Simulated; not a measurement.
# GeCN+ (triplet): correlated methods under varied settings

What do other methods and options give for GeCN+ (triplet) at this geometry, and how long do they take?

Program: an electronic-structure code, Gaussian basis. Level of theory: the settings change from run to run. These are calculated values, not measurements.

22 further runs of the same task are left out: 8 that didn't finish, 14 set aside as unsound or not needed. Runs told in other sessions of the task aren't counted.

### Step 1. The geometry

The geometry is a PBE0/def2-TZVP stationary point (not a proven minimum) of the parent state, kept for this charge and spin. No spin-orbit coupling is included. The filled d shell of Ge may be among the frozen orbitals whatever the setting's name suggests.

3 atoms, charge 1, spin multiplicity 3.

Atoms are counted from 1 here; the program's logs count them from 0.

Bond lengths: Ge1–C2 1.947 Å, C2–N3 1.160 Å. Angles: Ge1–C2–N3 180.0°.

### Step 2. CCSDT(Q) on UHF/STO-3G

in.yaml

```yaml
crystal:
  periodic: [false, false, false]
  atoms:
    - {symbol: Ge, position_ang: [0.000000, 0.000000, 1.684600]}
    - {symbol: C, position_ang: [0.000000, 0.000000, -0.262100]}
    - {symbol: N, position_ang: [0.000000, 0.000000, -1.422500]}
basis:
  gaussian: {orbitals: STO-3G}
total_charge: 1
magnetization: {spin_polarized: true, initial_magnetization: 2}
correlation: {method: ccsdt_q, electrons: valence, diis_vectors: 12}
scf: {lower_state_search: light}
```

Launch:

```bash
$ dft run in.yaml --threads 1 --pin off --events-out ev --progress --plain --max-ram 2393MiB
```

What it wrote, shortened:

```text
Functional definition: HF
  name "HF"
  cite "Fock, Z. Phys. 61, 126 (1930) doi:10.1007/BF01340294"
  parent pbe
[...]
387 factors; integrals over basis functions are off by at most 3.4e-8 eV
[...]
mean field -58301.36857088 eV, -2142.5357768929 hartree, gradient 7.1e-6 eV, S^2 2.110589; 15 other end points of the search recorded, 0 dependent functions left out
determinant -58301.36857088 eV, -2142.5357768929 hartree, with singles and doubles -58306.29632682 eV, -2142.7168685835 hartree
determinant -58300.62575614 eV, -2142.5084789546 hartree, with singles and doubles -58305.99127230 eV, -2142.7056580366 hartree
determinant -58300.59211868 eV, -2142.5072428007 hartree, with singles and doubles -58306.13337574 eV, -2142.7108802418 hartree
determinant -58299.96399952 eV, -2142.4841598473 hartree, with singles and doubles -58303.88890722 eV, -2142.6283975452 hartree
determinant -58299.75392371 eV, -2142.4764397037 hartree, with singles and doubles -58303.61524395 eV, -2142.6183406055 hartree
determinant -58298.48329621 eV, -2142.4297450046 hartree, with singles and doubles -58302.73663052 eV, -2142.5860521575 hartree
determinant -58301.36857088 eV, -2142.5357768929 hartree, with singles and doubles -58306.30660994 eV, -2142.7172464812 hartree
determinant -58300.62575614 eV, -2142.5084789546 hartree, with singles and doubles -58306.17316492 eV, -2142.7123424672 hartree
determinant -58300.59211868 eV, -2142.5072428007 hartree, with singles and doubles -58306.21692387 eV, -2142.7139505791 hartree
11 core orbitals not correlated: weight in the atoms' cores, before any rotation towards them, 1.000 or more for the frozen orbitals, at most 0.000 for the correlated occupied ones
reference -58301.36857088 eV, -2142.5357768929 hartree; 12, 10 occupied and 5, 7 virtual orbitals, 387 factors
second order -4.20983903 eV of doubles, -0.00000000 eV of singles
cycle   1  -4.25894855 eV  change   -4.9e-2 eV  update   1.2e-1
[...]
cycle  26  -5.07227268 eV  change   -1.6e-7 eV  update   1.2e-6
perturbative correction -0.06562667 eV, -0.0024117357 hartree
Total energy: -58306.50647023 eV, -2142.7245912115 hartree
```

Wall time 13 s (1 thread of Arm Neoverse V2, shared host); peak memory 0.36 GiB.

From the report: ⟨S²⟩ of the determinant 2.111 (pure triplet: 2.00); correlation -5.1379 eV; T1 0.048; largest double amplitude 0.13.

### Step 3. NEVPT4(SD)(8,6)/STO-3G

in.yaml

```yaml
crystal:
  periodic: [false, false, false]
  atoms:
    - {symbol: Ge, position_ang: [0.000000, 0.000000, 1.684600]}
    - {symbol: C, position_ang: [0.000000, 0.000000, -0.262100]}
    - {symbol: N, position_ang: [0.000000, 0.000000, -1.422500]}
basis:
  gaussian: {orbitals: STO-3G, point_charges: [{charge: 0.50, position_ang: [3.515, 0.259, -0.310]}]}
total_charge: 1
magnetization: {spin_polarized: false, initial_magnetization: 2}
correlation: {method: fic_nevpt4_sd, electrons: outside_noble_gas, active_space: {window: {electrons: 8, orbitals: 6}, states: [{multiplicity: 3, weights: [1, 0.5]}, {multiplicity: 5, weights: [1]}]}}
```

Same command.

What it wrote, shortened:

```text
Functional definition: HF
  name "HF"
  cite "Fock, Z. Phys. 61, 126 (1930) doi:10.1007/BF01340294"
  parent pbe
[...]
387 factors; integrals over basis functions are off by at most 3.6e-8 eV
[...]
mean field -58299.59876624 eV, -2142.4707377721 hartree, gradient 2.7e-6 eV, S^2 2.000000; 10 other end points of the search recorded, 0 dependent functions left out
reference -58299.59876624 eV, -2142.4707377721 hartree; 23, 21 occupied and 5, 7 virtual orbitals, 387 factors
state -58299.52961944 eV, -2142.4681966738 hartree
state -58299.21729099 eV, -2142.4567188151 hartree
state -58299.52961944 eV, -2142.4681966738 hartree; corrected -58304.35111872 eV, -2142.6453835043 hartree
state -58299.21729099 eV, -2142.4567188151 hartree; corrected -58304.27469165 eV, -2142.6425748615 hartree
state -58296.20757887 eV, -2142.3461139348 hartree
state -58296.20757887 eV, -2142.3461139348 hartree; corrected -58299.75688096 eV, -2142.4765483807 hartree
Total energy: -58302.49813820 eV, -2142.5772877263 hartree
```

Wall time 2.2 s (1 thread of Arm Neoverse V2, shared host).

From the report: 225 determinants; active occupations (of the averaged states) 1.98, 1.96, 1.58, 1.03, 0.82, 0.62.

### Step 4. CCSD on ROHF/def2-SVP

in.yaml

```yaml
crystal:
  periodic: [false, false, false]
  atoms:
    - {symbol: Ge, position_ang: [0.000000, 0.000000, 1.684600]}
    - {symbol: C, position_ang: [0.000000, 0.000000, -0.262100]}
    - {symbol: N, position_ang: [0.000000, 0.000000, -1.422500]}
basis:
  gaussian: {orbitals: def2-SVP}
total_charge: 1
magnetization: {spin_polarized: false, initial_magnetization: 2}
correlation: {method: ccsd, electrons: valence}
accuracy: high
```

The command is unchanged.

What it wrote, shortened:

```text
Functional definition: HF
  name "HF"
  cite "Fock, Z. Phys. 61, 126 (1930) doi:10.1007/BF01340294"
  parent pbe
[...]
1108 factors; integrals over basis functions are off by at most 4.4e-9 eV
[...]
mean field -58964.55886050 eV, -2166.9075705098 hartree, gradient 3.2e-8 eV, S^2 2.000000; 11 other end points of the search recorded, 0 dependent functions left out
[...]
determinant -58964.55886050 eV, -2166.9075705098 hartree, with singles and doubles -58976.72999563 eV, -2167.3548514761 hartree
determinant -58964.34443420 eV, -2166.8996904889 hartree, with singles and doubles -58975.90098711 eV, -2167.3243859749 hartree
determinant -58964.05455232 eV, -2166.8890375261 hartree, with singles and doubles -58975.63861775 eV, -2167.3147440786 hartree
determinant -58963.64002282 eV, -2166.8738038481 hartree, with singles and doubles -58976.26160037 eV, -2167.3376382678 hartree
determinant -58964.55886050 eV, -2166.9075705098 hartree, with singles and doubles -58976.75899644 eV, -2167.3559172360 hartree
determinant -58963.64002282 eV, -2166.8738038481 hartree, with singles and doubles -58976.57867326 eV, -2167.3492904815 hartree
11 core orbitals not correlated: weight in the atoms' cores, before any rotation towards them, 1.000 or more for the frozen orbitals, at most 0.000 for the correlated occupied ones
reference -58964.55886050 eV, -2166.9075705098 hartree; 12, 10 occupied and 37, 39 virtual orbitals, 1108 factors
second order -12.00657308 eV of doubles, -0.05200956 eV of singles
cycle   1  -12.20013600 eV  change   -6.1e-8 eV  update   1.6e-6
[...]
cycle  16  -12.20013581 eV  change   4.7e-10 eV  update   1.6e-9
Total energy: -58976.75899631 eV, -2167.3559172312 hartree
```

Wall time 40 s (1 thread of Arm Neoverse V2, shared host); peak memory 0.27 GiB.

From the report: correlation -12.2001 eV; T1 0.042; largest double amplitude 0.09.

### Step 5. CCSD on UHF/cc-pVDZ

in.yaml

```yaml
crystal:
  periodic: [false, false, false]
  atoms:
    - {symbol: Ge, position_ang: [0.000000, 0.000000, 1.684600]}
    - {symbol: C, position_ang: [0.000000, 0.000000, -0.262100]}
    - {symbol: N, position_ang: [0.000000, 0.000000, -1.422500]}
basis:
  gaussian: {orbitals: cc-pVDZ}
total_charge: 1
magnetization: {spin_polarized: true, initial_magnetization: 2}
correlation: {method: ccsd, electrons: outside_noble_gas}
```

Launched as before.

What it wrote, shortened:

```text
Functional definition: HF
  name "HF"
  cite "Fock, Z. Phys. 61, 126 (1930) doi:10.1007/BF01340294"
  parent pbe
[...]
600 factors; integrals over basis functions are off by at most 8.7e-4 eV
[...]
mean field -58973.26423249 eV, -2167.2274870297 hartree, gradient 2.4e-6 eV, S^2 2.120168; 15 other end points of the search recorded, 0 dependent functions left out
determinant -58973.26423249 eV, -2167.2274870297 hartree, with singles and doubles -58982.11410963 eV, -2167.5527140159 hartree
determinant -58973.25258455 eV, -2167.2270589761 hartree, with singles and doubles -58981.33851564 eV, -2167.5242114626 hartree
determinant -58973.01084310 eV, -2167.2181751416 hartree, with singles and doubles -58981.07990322 eV, -2167.5147076316 hartree
determinant -58972.86743446 eV, -2167.2129049711 hartree, with singles and doubles -58981.61809523 eV, -2167.5344858229 hartree
determinant -58972.54577943 eV, -2167.2010843667 hartree, with singles and doubles -58982.01607560 eV, -2167.5491113317 hartree
determinant -58973.26423249 eV, -2167.2274870297 hartree, with singles and doubles -58982.14371927 eV, -2167.5538021502 hartree
determinant -58972.86743446 eV, -2167.2129049711 hartree, with singles and doubles -58981.93834747 eV, -2167.5462548759 hartree
determinant -58972.54577943 eV, -2167.2010843667 hartree, with singles and doubles -58982.08842161 eV, -2167.5517699986 hartree
16 core orbitals not correlated: weight in the atoms' cores, before any rotation towards them, 1.000 or more for the frozen orbitals, at most 0.000 for the correlated occupied ones
reference -58973.26423249 eV, -2167.2274870297 hartree; 7, 5 occupied and 32, 34 virtual orbitals, 600 factors
second order -8.21983304 eV of doubles, -0.00000000 eV of singles
cycle   1  -8.87948681 eV  change   -3.0e-8 eV  update   2.3e-6
WARN: the results are in doubt because among natural orbitals full CI differs from the method by -0.087 eV
Total energy: -58982.14371930 eV, -2167.5538021513 hartree
In doubt: among natural orbitals full CI differs from the method by -0.087 eV
```

Wall time 22 s (1 thread of Arm Neoverse V2, shared host).

From the report: ⟨S²⟩ of the determinant 2.120 (pure triplet: 2.00); correlation -8.8795 eV; T1 0.062; largest double amplitude 0.09. The program marks this result as in doubt; its last lines say why.

### Step 6. BCCD(T)/cc-pVDZ

in.yaml, as its differences from that of step 5:

```diff
@@ -7,5 +7,6 @@
 basis:
-  gaussian: {orbitals: cc-pVDZ}
+  gaussian: {orbitals: cc-pVDZ, point_charges: [{charge: -0.50, position_ang: [4.512, 0.733, -0.354]}]}
 total_charge: 1
 magnetization: {spin_polarized: true, initial_magnetization: 2}
-correlation: {method: ccsd, electrons: outside_noble_gas}
+hamiltonian: {xc: {name: r2SCAN}}
+correlation: {method: bccd_t, electrons: outside_noble_gas}
```

The command is unchanged.

What it wrote, shortened:

```text
Functional definition: r2SCAN
  name "r2SCAN"
  cite "Furness, Kaplan, Ning, Perdew & Sun, J. Phys. Chem. Lett. 11, 8208 (2020) doi:10.1021/acs.jpclett.0c02405"
  cite "Furness, Kaplan, Ning, Perdew & Sun, J. Phys. Chem. Lett. 11, 9248 (2020) doi:10.1021/acs.jpclett.0c03077"
  parent r2scan
[...]
600 factors; integrals over basis functions are off by at most 8.7e-4 eV
[...]
mean field -59030.76289749 eV, -2169.3405239947 hartree, gradient 3.0e-7 eV, S^2 2.010395; 10 other end points of the search recorded, 0 dependent functions left out
16 core orbitals not correlated: weight in the atoms' cores, before any rotation towards them, 0.999 or more for the frozen orbitals, at most 0.000 for the correlated occupied ones
reference -58973.34659662 eV, -2167.2305138556 hartree; 7, 5 occupied and 32, 34 virtual orbitals, 600 factors
second order -10.18052201 eV of doubles, -0.46142841 eV of singles
cycle   1  -9.43481865 eV  change   -3.2e-1 eV  update   9.3e-2
[...]
cycle  21  -9.99695385 eV  change    3.9e-6 eV  update   4.6e-6
perturbative correction -0.58639133 eV, -0.0215494840 hartree
WARN: these amplitudes may be one of several solutions (largest doubles amplitude 0.08, level shift 4.49 eV)
Total energy: -58983.92994180 eV, -2167.6194446173 hartree
```

Run time: 33 s. Hardware: 1 thread of Arm Neoverse V2, shared host.

From the report: ⟨S²⟩ of the determinant 2.010 (pure triplet: 2.00); correlation -10.5833 eV; largest double amplitude 0.08. The report flags that the cluster equations may have other roots.

### Step 7. All runs side by side

 † marks a result that the program doubts.

```tsv
level	correlated	functions	energy (eV)	time
CCSDT(Q) on UHF/STO-3G	valence	28	-58306.5065	13 s
NEVPT4(SD)(8,6)/STO-3G (mean of several states, beside a point charge)	outside noble gas	28	-58302.4981	2.2 s
CCSD on ROHF/def2-SVP	valence	60	-58976.7590	40 s
CCSD on UHF/cc-pVDZ †	outside noble gas	55	-58982.1437	22 s
BCCD(T)/cc-pVDZ (beside a point charge, on r2SCAN orbitals) †	outside noble gas	55	-58983.9299	33 s
```

### Step 8. Outcome

| quantity | value |
| --- | --- |
| runs | 5 |
| quickest | NEVPT4(SD)(8,6)/STO-3G (mean of several states, beside a point charge), 2.2 s |
| slowest | CCSD on ROHF/def2-SVP, 40 s |

**Reading.** Total energies in different bases, with other cores or another treatment of relativity can't be set against each other. «valence» and «outside noble gas» are the program's key words; the logs give how many orbitals each freezes, and for Ga to Kr the 3d shell needn't follow the word's plain sense. CCSD on ROHF/def2-SVP took 18 times as long as NEVPT4(SD)(8,6)/STO-3G (mean of several states, beside a point charge); the jobs differ in more than the method.
